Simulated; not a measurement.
**Mg: response to strain**

Mg is deformed so: equal xx and yy strain of -1 %. What stress and forces result, by LAPW, PAW and all-electron datasets made for the crystal?

Program: an electronic-structure code. Level of theory: DFT PBEsol, scalar-relativistic. These are calculated values, not measurements.

### Step 1. The starting structure

It takes space group P6_3/mmc (No. 194, hexagonal). The conventional cell has a = 3.209 Å, b = 3.209 Å, c = 5.210 Å, α = 90.00°, β = 90.00°, γ = 120.00°. Mg (site symmetry -6m2) has 12 Mg at 3.20 to 3.21 Å as nearest neighbours.

Structure file:

```
Mg
1.0
     3.20927    0.00000    0.00000
    -1.60464    2.77931    0.00000
     0.00000    0.00000    5.21033
Mg
2
Direct
  0.33333 0.66667 0.25000
  0.66667 0.33333 0.75000
```

Atoms are numbered in the order of the input: Mg1, Mg2.

### Step 2. The deformed structure

Space group P6_3/mmc before, P6_3/mmc after.

### Step 3. All-electron LAPW

The input, input.yaml:

```yaml
crystal:
  lattice:
    - [3.1771788172, 0.0, 0.0]
    - [-1.5885894085, 2.751517568, 0.0]
    - [0.0, 0.0, 5.21033]
  atoms:
    - { symbol: Mg, position: [0.3333333333, 0.6666666667, 0.25] }
    - { symbol: Mg, position: [0.6666666667, 0.3333333333, 0.75] }
kpoints:
  mp_grid: { grid: [12, 12, 7] }
  band_path:
    path:
      - [0.0, 0.0, 0.0]
      - [0.5, 0.0, 0.0]
      - [0.3333333333, 0.3333333333, 0.0]
      - [0.0, 0.0, 0.0]
      - [0.0, 0.0, 0.5]
      - [0.5, 0.0, 0.5]
      - [0.3333333333, 0.3333333333, 0.5]
      - [0.0, 0.0, 0.5]
      - [0.5, 0.0, 0.5]
    npoints: 5
scf:
  occupations: { method: fermi_dirac, width: 0.08 }
hamiltonian:
  xc: pbesol
  pseudopotentials: { kind: all_electron, lapw: { basis_error: 0.0005 } }
output:
  forces: true
  stress: true
  eigenvalues: true
```

Command:

```
$ dft run input.yaml --threads 1 --pin off --max-ram 3072MiB --backend cpu --events-out ev --progress --plain --runs-dir out
```

What it wrote (excerpt; [...] marks lines left out):

```text
LAPW: plane waves up to 5.579 Å⁻¹, error target 5.0e-4 eV per atom; small_component_spin mean_spin; Mg in spheres of 1.589 Å, 10 of its electrons in bands, Dirac shells []
[...]
Pseudopotentials: kind: all_electron
Pseudopotential: Mg, LAPW, valence charge 10, Koelling and Harmon's equation, gaussian nucleus
Functional definition: PBEsol
[...]
Crystal: 2 atoms, lattice volume = 45.549 Å³
Basis set: ecut = 118.57183751381424 eV, 135 PW (Γ), exchange–correlation at level 2
Bands: 14, of which v1, the nominal top of the filled ones, is band 10 counted from 1 (9 counted from 0)
Symmetry: 24 space group operations
Space group: P63/mmc (ITA 194), of the structure as read, at distance tolerance 3.6e-5 Å
k-points: 76 of 1008
[...]
SCF iter   1: F=—  HF=-10879.317073 eV  |F-HF|=—  |Δ(HF+E_count)|=         —  Δρ=7.42e-3  dr2=2.06e-2  ethr=1.02e-4  ⟨swp⟩=3.2  Hψ=8058  notcnv=0
[...]
the basis was enlarged: its passes take 2.7 MiB over the memory plan, 1 of 1 planned eigensolver slots
[...]
SCF iter   6: F=-10879.298322 eV  HF=-10879.298322 eV  |F-HF|=1.35e-9  |Δ(HF+E_count)|=   1.41e-8  Δρ=2.49e-6  dr2=3.25e-9  ethr=1.98e-9  ⟨swp⟩=2.0  Hψ=3021  notcnv=0
[...]
the search or the solves at the SCF's close seem to have found levels that the self-consistency loop had missed (the run counts 1). By its estimate they hold under 1e-12 electrons; where the run keeps them, the occupations were computed again with them
NSCF: frozen V_eff on 41 k-points
SCF converged after 6 iterations
Free energy (F): -10879.298322 eV
[...]
E sigma→0 (E₀):  -10879.289252 eV
Entropy (-TS):   -0.018141 eV (-9.071 meV/atom)
Fermi energy:    5.380834 eV
[...]
--- Forces (eV/Å), atoms counted from 1 ---
  atom   1  Mg    -0.00000000     0.00000000     0.00000000
  atom   2  Mg     0.00000000    -0.00000000    -0.00000000
[...]
--- Stress (GPa, compression-positive) ---
        0.036401      -0.000000       0.000000
       -0.000000       0.036401       0.000000
        0.000000       0.000000      -1.400245
  P = ⅓ Tr σ = -0.4425 GPa (-4.425 kbar)
--- Band table (eV; the first three rows and the last of 76) ---
  k-point 0: bands = ["-70.2605", "-70.2575", "-37.2252", "-37.1945", "-37.1945", "-37.1923", "-37.1897", "-37.1897", "-1.5493", "3.6690", "4.0805", "16.4898", "16.4898", "16.6446"]
[...]
```

Run time: 5.5 s. Hardware: 1 thread of Arm Neoverse V2, shared host; peak memory 0.25 GiB.

Read from it: pressure -0.44 GPa; no gap.

### Step 4. PAW on the default files

The input, input.yaml:

```yaml
crystal:
  lattice:
    - [3.1771788172, 0.0, 0.0]
    - [-1.5885894085, 2.751517568, 0.0]
    - [0.0, 0.0, 5.21033]
  atoms:
    - { symbol: Mg, position: [0.3333333333, 0.6666666667, 0.25] }
    - { symbol: Mg, position: [0.6666666667, 0.3333333333, 0.75] }
kpoints:
  mp_grid: { grid: [12, 12, 7] }
scf:
  occupations: { method: fermi_dirac, width: 0.08 }
hamiltonian:
  xc: pbesol
  pseudopotentials: { kind: paw }
output:
  forces: true
  stress: true
  eigenvalues: true
  efg: { contact_densities: true }
  write_density: true
  write_potential: true
  elf: true
  volumetric_format: npy
```

Command:

```
$ dft run input.yaml --threads 1 --pin off --max-ram 3072MiB --backend cpu --events-out ev --progress --plain --runs-dir out
```

What it wrote (excerpt; [...] marks lines left out):

```text
[...]
Pseudopotentials: kind: paw
Pseudopotential: Mg, paw, valence charge 10, recommended cutoff 420 eV (normal)
[... 1 set-up line as earlier in the session ...]
[...]
Crystal: 2 atoms, lattice volume = 45.549 Å³
Basis set: ecut = 420 eV, 893 PW (Γ), exchange–correlation on 48×48×72 points (8 copies of the dense FFT grid, shifted against one another)
Bands: 14, of which v1, the nominal top of the filled ones, is band 10 counted from 1 (9 counted from 0)
[... 2 set-up lines as earlier in the session ...]
k-points: 76 of 1008
[...]
SCF iter   1: F=—  HF=-3824.109460 eV  |F-HF|=—  |Δ(HF+E_count)|=         —  Δρ=1.97e-3  dr2=8.65e-4  ethr=1.77e-3  ⟨swp⟩=5.1  Hψ=5435  notcnv=0
[...]
--- Forces (eV/Å), atoms counted from 1 ---
  atom   1  Mg     0.00000000     0.00000000     0.00000000
  atom   2  Mg     0.00000000    -0.00000000    -0.00000000
[...]
--- Stress (GPa, compression-positive) ---
        0.058233      -0.000000       0.000000
       -0.000000       0.058233       0.000000
        0.000000       0.000000      -1.378715
  P = ⅓ Tr σ = -0.4207 GPa (-4.207 kbar)
--- PAW observables at the nuclei: V_zz in 10²¹ V/m², potentials from the cell's mean, atoms counted from 1 ---
  atom   1  Mg V_zz =    +0.150288   η = 0.0000   by run symmetry: allowed
            electrostatic potential = -1098.407495 V   contact ρ = 7766.179245 e/Å³
  atom   2  Mg V_zz =    +0.150288   η = 0.0000   by run symmetry: allowed
            electrostatic potential = -1098.407495 V   contact ρ = 7766.179245 e/Å³
--- Band table (eV; the first three rows and the last of 76) ---
  k-point 0: bands = ["-69.9689", "-69.9659", "-36.9278", "-36.8970", "-36.8970", "-36.8948", "-36.8922", "-36.8922", "-1.2914", "3.9276", "4.3385", "16.7602", "16.7602", "16.9108"]
[...]
```

It took 3.1 s on 1 thread of Arm Neoverse V2, shared host; peak memory 0.32 GiB.

In short: pressure -0.42 GPa; no gap; Vzz Mg1 0.15 (η = 0.00) (10²¹ V/m²).

Density in a lattice plane of the grid's cell (edges 3.18 and 5.21 Å, at 0.333 of the third edge), which holds Mg.

Ten even steps from ' ' (0.09 e/Å³) to '@' (25.61 e/Å³):
```
                            
                            
                  ....      
                --**++::    
              ..++@@%%==    
                --**++::    
                  ....      
                            
                            
                            
                            
                            
                            
                            
                            
                            
                            
                            
                            
                            
```
Columns run along the first of these edges and rows up along the second, over one cell in 14 and 20 even steps from the bottom left corner. Atoms in the plane (fractional): Mg at (0.67, 0.75).

ELF in the same plane.

Values, 12 rows by 8 columns:
```
0.44 0.54 0.53 0.34 0.08 0.07 0.06 0.13
0.19 0.56 0.50 0.08 0.24 0.40 0.40 0.12
0.10 0.55 0.45 0.05 0.41 0.24 0.33 0.27
0.18 0.56 0.50 0.07 0.24 0.44 0.44 0.11
0.44 0.54 0.53 0.34 0.08 0.07 0.06 0.13
0.52 0.50 0.50 0.53 0.49 0.41 0.43 0.51
0.44 0.30 0.33 0.49 0.60 0.63 0.63 0.58
0.18 0.07 0.10 0.30 0.59 0.68 0.67 0.54
0.10 0.06 0.07 0.21 0.57 0.69 0.68 0.48
0.19 0.08 0.10 0.30 0.59 0.67 0.66 0.54
0.44 0.31 0.33 0.49 0.60 0.63 0.63 0.58
0.53 0.50 0.51 0.53 0.51 0.43 0.45 0.52
```
Columns run along the first of these edges and rows up along the second, over one cell in 8 and 12 even steps from the bottom left corner. Atoms in the plane (fractional): Mg at (0.67, 0.75).

Both are smooth fields of the valence electrons: close to the nuclei they are not physical.

Outside the cores ELF peaks at 0.70 between the atoms, 1.8 Å from Mg.

### Step 5. All-electron PAW on datasets made for the crystal

input.yaml: that of step 4 with these lines changed.

```diff
@@ -14,3 +14,3 @@
   xc: pbesol
-  pseudopotentials: { kind: paw }
+  pseudopotentials: { kind: all_electron, datasets: crystal }
 output:
@@ -20,5 +20 @@
   efg: { contact_densities: true }
-  write_density: true
-  write_potential: true
-  elf: true
-  volumetric_format: npy
```

Command:

```
$ dft run input.yaml --threads 1 --pin off --max-ram 3072MiB --backend cpu --events-out ev --progress --plain --runs-dir out
```

What it wrote (excerpt; [...] marks lines left out):

```text
[...]
band count auto-derived: 7 (N_el = 4.0; filled up to band 2; 6 by the electrons, moments and atoms)
[...]
[... 1 set-up line as earlier in the session ...]
Pseudopotential: Mg, paw, valence charge 2, recommended cutoff 100 eV (normal), Koelling and Harmon's equation, gaussian nucleus
[... 1 set-up line as earlier in the session ...]
[...]
Crystal: 2 atoms, lattice volume = 45.549 Å³
Basis set: ecut = 100 eV, 99 PW (Γ), exchange–correlation on 24×24×36 points (8 copies of the dense FFT grid, shifted against one another)
Bands: 7, of which v1, the nominal top of the filled ones, is band 2 counted from 1 (1 counted from 0)
[... 2 set-up lines as earlier in the session ...]
k-points: 76 of 1008
[...]
SCF iter   1: F=—  HF=-10879.319855 eV  |F-HF|=—  |Δ(HF+E_count)|=         —  Δρ=1.41e-2  dr2=1.11e-1  ethr=2.70e-3  ⟨swp⟩=3.6  Hψ=3546  notcnv=0
[...]
  The terms above E_closure are by the made datasets' own strengths, without shells solved beside the bands.
--- Forces (eV/Å), atoms counted from 1 ---
  atom   1  Mg    -0.00000000     0.00000000     0.00000000
  atom   2  Mg     0.00000000    -0.00000000    -0.00000000
[...]
--- Stress (GPa, compression-positive) ---
        0.034412      -0.000000       0.000000
       -0.000000       0.034412       0.000000
        0.000000       0.000000      -1.401968
  P = ⅓ Tr σ = -0.4444 GPa (-4.444 kbar)
--- PAW observables at the nuclei: V_zz in 10²¹ V/m², potentials from the cell's mean, atoms counted from 1 ---
  atom   1  Mg V_zz =    +0.158996   η = 0.0000   by run symmetry: allowed
            electrostatic potential = -1097.389453 V   contact ρ = 7770.491502 e/Å³
  atom   2  Mg V_zz =    +0.158996   η = 0.0000   by run symmetry: allowed
            electrostatic potential = -1097.389453 V   contact ρ = 7770.491502 e/Å³
--- Band table (eV; the first three rows and the last of 76) ---
  k-point 0: bands = ["-1.5493", "3.6690", "4.0805", "16.4898", "16.4898"]
[...]
```

It took 1.6 s on 1 thread of Arm Neoverse V2, shared host; peak memory 0.25 GiB.

This run gives: pressure -0.44 GPa; no gap; Vzz Mg1 0.16 (η = 0.00) (10²¹ V/m²).

### Step 6. Side by side

Stress (GPa, compression positive):

```
          method    xx    yy     zz    yz    xz    xy
            LAPW  0.04  0.04  -1.40  0.00  0.00  0.00
             PAW  0.06  0.06  -1.38  0.00  0.00  0.00
crystal datasets  0.03  0.03  -1.40  0.00  0.00  0.00
```

| method | pressure (GPa) | Vzz Mg1 (10²¹ V/m²) | SCF cycles, all passes |
| --- | --- | --- | --- |
| LAPW | -0.44 | – | 6 |
| PAW | -0.42 | 0.15 | 6 |
| crystal datasets | -0.44 | 0.16 | 5 |

### Step 7. Summary of results

| quantity | value |
| --- | --- |
| pressure | LAPW -0.44, PAW -0.42, crystal datasets -0.44 GPa |
| largest shear or deviatoric stress (LAPW) | 0.96 GPa |

The largest part of the stress beyond the pressure is 0.96 GPa in size, in the zz component; the atoms are carried along and not relaxed. No run of the undeformed cell stands beside it, so the pressure holds what the given cell had before the change. PAW: stress within 0.02 GPa of LAPW. Crystal datasets: stress within 0.01 GPa of LAPW.
